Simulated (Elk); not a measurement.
# In3As (Pm-3m) in Elk: reference runs

How does In3As come out in PBEsol? The cell is run as given and disturbed.

Program: Elk 11.2.3 (patched build). These are calculated values, not measurements. Logs are shortened: lines on timing, memory, paths and dates and some standing lists are left out, and cuts for length are marked.

### Step 1. The structure

It takes space group Pm-3m (No. 221, cubic). Conventional cell: a = 4.672 Å, b = 4.672 Å, c = 4.672 Å, α = 90.00°, β = 90.00°, γ = 90.00°. In (site symmetry 4/mmm) has 8 In at 3.30 Å and 4 As at 3.30 Å as nearest neighbours. As (site symmetry m-3m) is surrounded by 12 In at 3.30 Å.

The cell comes from a database or a generator and needn't be the stable form of this composition.

### Step 2. Single point, PBEsol

elk.in reads:

```
tasks
  0
  33
  43
  53

xctype
  22

rgkmax
  10.0

gmaxvr
  20.0

lmaxapw
  10

lmaxo
  8

nrmtscf
  1.5

nxlo
  2

lorbcnd
  .true.

nempty
  8

epspot
  1e-06

epsengy
  1e-05

maxscl
  120

stype
  3

swidth
  0.001837466

tforce
  .true.

plot3d
  0 0 0
  1 0 0
  0 1 0
  0 0 1
  24 24 24

tshift
  .false.

sppath
  './'

avec
  8.82819763162 0.00000000000 0.00000000000
  0.00000000000 8.82819763162 0.00000000000
  0.00000000000 0.00000000000 8.82819763162

atoms
  2
  'In.in'
  3
  0.5000000000 0.5000000000 0.0000000000   0.000 0.000 0.000
  0.5000000000 0.0000000000 0.5000000000   0.000 0.000 0.000
  0.0000000000 0.5000000000 0.5000000000   0.000 0.000 0.000
  'As.in'
  1
  0.0000000000 0.0000000000 0.0000000000   0.000 0.000 0.000

ngridk
  6 6 6
```

In.in reads:

```
 'In'                                       : spsymb
 'indium'                                   : spname
  -49.0000                                  : spzn
   209300.4102                              : spmass
  0.285714E-06    2.6000    54.7600    600    : rminsp, rmt, rmaxsp, nrmt
  16                                        : nstsp
   1   0   1   2.00000  T                   : nsp, lsp, ksp, occsp, spcore
   2   0   1   2.00000  T
   2   1   1   2.00000  T
   2   1   2   4.00000  T
   3   0   1   2.00000  T
   3   1   1   2.00000  T
   3   1   2   4.00000  T
   3   2   2   4.00000  T
   3   2   3   6.00000  T
   4   0   1   2.00000  T
   4   1   1   2.00000  F
   4   1   2   4.00000  F
   4   2   2   4.00000  F
   4   2   3   6.00000  F
   5   0   1   2.00000  F
   5   1   1   1.00000  F
   1                                        : apword
    0.1500   0  F                           : apwe0, apwdm, apwve
   0                                        : nlx
   5                                        : nlorb
   0   2                                    : lorbl, lorbord
    0.1500   0  F                           : lorbe0, lorbdm, lorbve
    0.1500   1  F
   1   2                                    : lorbl, lorbord
    0.1500   0  F                           : lorbe0, lorbdm, lorbve
    0.1500   1  F
   2   2                                    : lorbl, lorbord
    0.1500   0  F                           : lorbe0, lorbdm, lorbve
    0.1500   1  F
   1   2                                    : lorbl, lorbord
    0.1500   0  F                           : lorbe0, lorbdm, lorbve
   -2.7840   0  T
   2   2                                    : lorbl, lorbord
    0.1500   0  F                           : lorbe0, lorbdm, lorbve
   -0.6687   0  T
```

As.in reads:

```
 'As'                                       : spsymb
 'arsenic'                                  : spname
  -33.0000                                  : spzn
   136573.7220                              : spmass
  0.348155E-06    2.4000    44.7786    500    : rminsp, rmt, rmaxsp, nrmt
  12                                        : nstsp
   1   0   1   2.00000  T                   : nsp, lsp, ksp, occsp, spcore
   2   0   1   2.00000  T
   2   1   1   2.00000  T
   2   1   2   4.00000  T
   3   0   1   2.00000  T
   3   1   1   2.00000  T
   3   1   2   4.00000  T
   3   2   2   4.00000  F
   3   2   3   6.00000  F
   4   0   1   2.00000  F
   4   1   1   1.00000  F
   4   1   2   2.00000  F
   1                                        : apword
    0.1500   0  F                           : apwe0, apwdm, apwve
   0                                        : nlx
   5                                        : nlorb
   0   2                                    : lorbl, lorbord
    0.1500   0  F                           : lorbe0, lorbdm, lorbve
    0.1500   1  F
   1   2                                    : lorbl, lorbord
    0.1500   0  F                           : lorbe0, lorbdm, lorbve
    0.1500   1  F
   2   2                                    : lorbl, lorbord
    0.1500   0  F                           : lorbe0, lorbdm, lorbve
    0.1500   1  F
   2   2                                    : lorbl, lorbord
    0.1500   0  F                           : lorbe0, lorbdm, lorbve
   -1.4917   0  T
   0   2                                    : lorbl, lorbord
    0.1500   0  F                           : lorbe0, lorbdm, lorbve
   -0.5401   0  T
```

Potentials or basis: APW+lo converged.

On the command line:

```sh
$ OMP_NUM_THREADS=4 elk
```

INFO.OUT:

```text
┌─────────────────────────┐
│ Elk code version 11.2.3 │
└─────────────────────────┘

All units are atomic (Hartree, Bohr, etc.)

┌─────────────────────────────────────────────────┐
│ Ground-state run starting from atomic densities │
└─────────────────────────────────────────────────┘

Lattice vectors :
   8.828197632       0.000000000       0.000000000
   0.000000000       8.828197632       0.000000000
   0.000000000       0.000000000       8.828197632

Reciprocal lattice vectors :
  0.7117177899       0.000000000       0.000000000
   0.000000000      0.7117177899       0.000000000
   0.000000000       0.000000000      0.7117177899

Unit cell volume      :    688.0438870
Brillouin zone volume :   0.3605151039

Muffin-tin inner radius fraction :   0.1000000000E-01

Nuclei treated as point charges

Species : 1 (In)
 parameters loaded from : In.in
 name : indium
 nuclear charge    :   -49.00000000
 electronic charge :    49.00000000
 atomic mass :    209300.4102
 muffin-tin radius :    2.600000000
 number of radial points in muffin-tin :    897
 inner part over the whole radius :   0.9845637000E-02
 number on inner part of muffin-tin    :    645
 approximate nuclear radius :   0.8768807633E-04
 number of mesh points to nuclear radius :    335
 atomic positions (lattice), magnetic fields (Cartesian) :
  1 :   0.50000000  0.50000000  0.00000000    0.00000000  0.00000000  0.00000000
  2 :   0.50000000  0.00000000  0.50000000    0.00000000  0.00000000  0.00000000
  3 :   0.00000000  0.50000000  0.50000000    0.00000000  0.00000000  0.00000000

Species : 2 (As)
 parameters loaded from : As.in
 name : arsenic
 nuclear charge    :   -33.00000000
 electronic charge :    33.00000000
 atomic mass :    136573.7220
 muffin-tin radius :    2.400000000
 number of radial points in muffin-tin :    749
 inner part over the whole radius :   0.9843946925E-02
 number on inner part of muffin-tin    :    535
 approximate nuclear radius :   0.7712558785E-04
 number of mesh points to nuclear radius :    270
 atomic positions (lattice), magnetic fields (Cartesian) :
  1 :   0.00000000  0.00000000  0.00000000    0.00000000  0.00000000  0.00000000

Total number of atoms per unit cell :    4
Total muffin-tin volume :    278.7723657
 ratio of muffin-tin to unit cell volume :   0.4051665467

Spin treatment :
 spin-unpolarised

Number of Bravais lattice symmetries :   48
Number of crystal symmetries         :   48
Crystal has inversion symmetry
Real symmetric eigensolver will be used

k-point grid :      6     6     6
k-point offset :    0.000000000       0.000000000       0.000000000
k-point set is reduced with full crystal symmetry group
Total number of k-points :       20

Muffin-tin radius times maximum |G+k| :    10.00000000
 using average radius
Maximum |G+k| for APW functions       :    3.921568627
Maximum (1/2)|G+k|²                   :    7.689350250
Maximum |G| for potential and density :    20.00000000
Constant for pseudocharge density :   13
 order of it for each species :   20  20
 order of it for pair densities of each species (exact exchange by exxq0 0: 22) :   19  17
Radial integration step length :    1

G-vector grid sizes :     60    60    60
Number of G-vectors :    92973

Maximum angular momentum used for
 APW functions            :   10
 outer part of muffin-tin :    8
 inner part of muffin-tin :    2

Total nuclear charge    :   -180.0000000
Total core charge       :    108.0000000
Total valence charge    :    72.00000000
Total excess charge     :    0.000000000
Total electronic charge :    180.0000000

Effective Wigner radius, rₛ :   0.9699551995

Number of empty states         :     32
Total number of valence states :     69
Total number of core states    :    108

Conduction state local-orbitals added automatically
Third-order local-orbitals added for an l without core states : F
Total number of local-orbitals :    454

Exchange-correlation functional :     22     0     0
 PBEsol, Phys. Rev. Lett. 100, 136406 (2008)
 gradient requirement :    1
 generalised gradient approximation (GGA)

Smearing type :    3
[... 16 lines left out ...]

Energies :
 Fermi                       :     0.98697418674333E-01
 sum of occupied eigenvalues :     -11941.054012190
 electron kinetic            :      20838.005096587
 core electron kinetic       :      20027.966180886
 Coulomb                     :     -40186.243180124
 Coulomb potential           :     -32042.229508721
 nuclear-nuclear             :     -2127.8578793796
 electron-nuclear            :     -44117.774698160
 Madelung                    :     -24165.128425764
 xc potential                :     -736.82960005601
 exchange                    :     -543.19219244254
 correlation                 :     -10.776054837647
 electron entropic           :    -0.47676154841878E-03
 total energy                :     -19902.206807579

Density of states at Fermi energy :    39.05115449
 (states/Hartree/unit cell)
[... 6 lines left out ...]
Charges :
 core                        :    108.0000000
 valence                     :    72.00000000
 interstitial                :    6.967859010
 muffin-tins (core leakage)
  species : 1 (In)
   atom 1                    :    47.19628731     (  0.1329821864E-03)
   atom 2                    :    47.19628731     (  0.1329821864E-03)
   atom 3                    :    47.19628731     (  0.1329821864E-03)
  species : 2 (As)
   atom 1                    :    31.44327907     (  0.1421232733E-03)
 total in muffin-tins        :    173.0321410
 total calculated charge     :    179.9994481
 total charge                :    180.0000000
 error                       :   0.5519340887E-03

┌─────────────────┐
│ Loop number : 2 │
└─────────────────┘

Energies :
 Fermi                       :     0.99728573540850E-01
 sum of occupied eigenvalues :     -11940.968532621
 electron kinetic            :      20837.868447174
 core electron kinetic       :      20027.839273227
 Coulomb                     :     -40186.326590954
 Coulomb potential           :     -32042.169652375
 nuclear-nuclear             :     -2127.8578793796
 electron-nuclear            :     -44117.997341101
 Madelung                    :     -24165.241764767
 xc potential                :     -736.66732741995
 exchange                    :     -543.19615562264
 correlation                 :     -10.776164900317
 electron entropic           :    -0.47725528577758E-03
 total energy                :     -19902.430941559

Density of states at Fermi energy :    39.06181324
 (states/Hartree/unit cell)
[... 6 lines left out ...]
Charges :
 core                        :    108.0000000
 valence                     :    72.00000000
 interstitial                :    6.968457504
 muffin-tins (core leakage)
  species : 1 (In)
   atom 1                    :    47.19839463     (  0.1328893834E-03)
   atom 2                    :    47.19839463     (  0.1328893834E-03)
   atom 3                    :    47.19839463     (  0.1328893834E-03)
  species : 2 (As)
   atom 1                    :    31.43635859     (  0.1421425270E-03)
 total in muffin-tins        :    173.0315425
 total calculated charge     :    179.9994483
 total charge                :    180.0000000
 error                       :   0.5517085280E-03

RMS change in Kohn-Sham potential (target) :   0.9432270559E-01 (  0.1000000000E-05)
Absolute change in total energy (target)   :   0.2241339798     (  0.1000000000E-04)

[... 14 loops left out; their totals and residuals stand in TOTENERGY.OUT and RMSDVS.OUT ...]

┌──────────────────┐
│ Loop number : 17 │
└──────────────────┘

Energies :
 Fermi                       :     0.21506194407755
 sum of occupied eigenvalues :     -11924.774171597
 electron kinetic            :      20842.412152681
 core electron kinetic       :      20028.370073927
 Coulomb                     :     -40189.539764279
 Coulomb potential           :     -32038.875857609
 nuclear-nuclear             :     -2127.8578793796
 electron-nuclear            :     -44127.295659143
 Madelung                    :     -24170.101835475
 xc potential                :     -728.31046666847
 exchange                    :     -543.39034575189
 correlation                 :     -10.779937190784
 electron entropic           :    -0.56278256774740E-03
 total energy                :     -19901.298457324

Density of states at Fermi energy :    49.94358006
 (states/Hartree/unit cell)
[... 6 lines left out ...]
Charges :
 core                        :    108.0000000
 valence                     :    72.00000000
 interstitial                :    6.912528127
 muffin-tins (core leakage)
  species : 1 (In)
   atom 1                    :    47.27951986     (  0.1282694169E-03)
   atom 2                    :    47.27951986     (  0.1282694169E-03)
   atom 3                    :    47.27951986     (  0.1282694169E-03)
  species : 2 (As)
   atom 1                    :    31.24891230     (  0.1396610833E-03)
 total in muffin-tins        :    173.0874719
 total calculated charge     :    179.9994634
 total charge                :    180.0000000
 error                       :   0.5365773646E-03

RMS change in Kohn-Sham potential (target) :   0.6851236958E-08 (  0.1000000000E-05)
Absolute change in total energy (target)   :   0.6704660336E-05 (  0.1000000000E-04)

Convergence targets achieved

┌──────────────────┐
│ Loop number : 18 │
└──────────────────┘

Energies :
 Fermi                       :     0.21506194680587
 sum of occupied eigenvalues :     -11924.774171259
 electron kinetic            :      20842.412153045
 core electron kinetic       :      20028.370074147
 Coulomb                     :     -40189.539764357
 Coulomb potential           :     -32038.875857643
 nuclear-nuclear             :     -2127.8578793796
 electron-nuclear            :     -44127.295659230
 Madelung                    :     -24170.101835535
 xc potential                :     -728.31046666165
 exchange                    :     -543.39034575412
 correlation                 :     -10.779937190613
 electron entropic           :    -0.56278255909426E-03
 total energy                :     -19901.298457038

Density of states at Fermi energy :    49.94357954
 (states/Hartree/unit cell)
[... 6 lines left out ...]
Charges :
 core                        :    108.0000000
 valence                     :    72.00000000
 interstitial                :    6.912528120
 muffin-tins (core leakage)
  species : 1 (In)
   atom 1                    :    47.27951986     (  0.1282694160E-03)
   atom 2                    :    47.27951986     (  0.1282694160E-03)
   atom 3                    :    47.27951986     (  0.1282694160E-03)
  species : 2 (As)
   atom 1                    :    31.24891231     (  0.1396610823E-03)
 total in muffin-tins        :    173.0874719
 total calculated charge     :    179.9994634
 total charge                :    180.0000000
 error                       :   0.5365773611E-03

┌──────────────────────────────┐
│ Self-consistent loop stopped │
└──────────────────────────────┘

Warning : core states of species 1 leak from the muffin-tin :   0.1282694160E-03

Warning : core states of species 2 leak from the muffin-tin :   0.1396610823E-03

Wrote STATE.OUT

Warning : forces can be off the total's slope at a low rgkmax or by a GGA

Forces :
 species :    1 (In)
  atom :    1
   Hellmann-Feynman          :     0.00000000   -0.00000000    0.00000000
   IBS                       :    -0.00000000    0.00000000    0.00000000
   total force               :     0.00000000    0.00000000    0.00000000
   total magnitude           :     0.00000000
  atom :    2
   Hellmann-Feynman          :    -0.00000000   -0.00000000    0.00000000
   IBS                       :     0.00000000    0.00000000    0.00000000
   total force               :     0.00000000   -0.00000000    0.00000000
   total magnitude           :     0.00000000
  atom :    3
   Hellmann-Feynman          :     0.00000000    0.00000000    0.00000000
   IBS                       :    -0.00000000   -0.00000000    0.00000000
   total force               :    -0.00000000   -0.00000000    0.00000000
   total magnitude           :     0.00000000
 species :    2 (As)
  atom :    1
   Hellmann-Feynman          :     0.00000000    0.00000000    0.00000000
   IBS                       :    -0.00000000   -0.00000000    0.00000000
   total force               :     0.00000000    0.00000000    0.00000000
   total magnitude           :     0.00000000
```

It took 2.2 min on 4 threads of Arm Neoverse V2, shared host; peak memory 0.63 GiB.

Results:

- Free energy: -541541.9191 eV
- Band gap on the k mesh: none (metal or under the smearing width)
- Density of states at the Fermi level: 1.84 states/eV per cell

Levels at points of the mesh, in eV from the Fermi level:
| k point | band 32 | band 33 | band 34 | band 35 | band 36 | band 37 | band 38 | band 39 | band 40 | band 41 |
| --- | --- | --- | --- | --- | --- | --- | --- | --- | --- | --- |
| (0.00, 0.00, 0.00) | -2.83 | -2.83 | -2.83 | -1.87 | -1.87 | 2.11 | 2.11 | 2.11 | 4.58 | 4.58 |
| (0.50, 0.00, 0.00) | -4.33 | -1.54 | -1.54 | -1.19 | -0.02 | -0.02 | 0.05 | 1.48 | 4.71 | 4.71 |
| (0.50, 0.50, 0.00) | -5.87 | -5.79 | -0.72 | -0.37 | 0.47 | 0.47 | 1.78 | 1.97 | 1.97 | 2.15 |
| (0.50, 0.50, 0.50) | -4.19 | -4.19 | -3.92 | -3.92 | -3.92 | -3.34 | 4.73 | 4.73 | 4.73 | 8.78 |

Caveat: some core charge leaks from the spheres.

(Part 1 of 2 ends here.)
